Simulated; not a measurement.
# TlSbS2 under changes of volume

One of the cells (24.759 Å³/atom); the others are scaled copies at fixed shape and fractional positions:

```xyz
4
Lattice="4.1227 0.0000 0.0000 0.0000 4.1227 0.0000 0.0000 0.0000 5.8268" Properties=species:S:1:pos:R:3 pbc="T T T"
Tl    0.0000    0.0000    0.0000
Sb    2.0614    2.0614    2.9134
S     2.0614    2.0614    0.0000
S     0.0000    0.0000    2.9134
```

The cell comes from a database or a generator and needn't be the stable form of this composition.

```yaml
Program: an electronic-structure code
Functional: PBE
Potentials_or_basis: built-in PAW
Cutoff: "420 eV (not typed: the program's choice for these potentials)"
k_mesh: 7 × 7 × 5
Occupations: fermi-dirac, width 0.05 eV
Spin: no spin polarisation
```

```csv
volume (Å³/atom),energy over the lowest point (meV/atom),pressure (GPa)
23.273,16.90,3.9
23.769,7.20,2.5
24.264,?,?
24.759,0.00,0.0
25.254,1.63,-1.0
25.749,6.26,-1.9
26.244,13.55,-2.7
```

Q: What does the run at 24.264 Å³/atom give?

A: Energy over the lowest point 1.72 meV/atom; pressure 1.2 GPa.

Worked out: A Birch-Murnaghan fit of order 3 (a polynomial in V^(-2/3)) to the other rows has its minimum at 24.76 Å³/atom with B0 = V·E''(V) = 54 GPa and B' = 4.7 at fixed shape and positions, which overstates the stiffness. It gives 1.72 meV/atom at 24.264 Å³/atom, against the run's 1.72, and -dE/dV = 1.1 GPa, against 1.2.

Energies are extrapolated to zero smearing.

Timing: 7 timed runs behind this (PBE single point; inputs of 4 atoms) took 1.4 to 2 s of wall time each (median 1.5 s), on 2 threads of Intel Xeon Platinum 8488C (Sapphire Rapids). Launch command: `dft run input.yaml --threads 2 --pin off --max-ram 5120MiB --backend cpu --events-out ev --progress --plain --runs-dir out`. The hosts were shared with other jobs. The program was a development build.
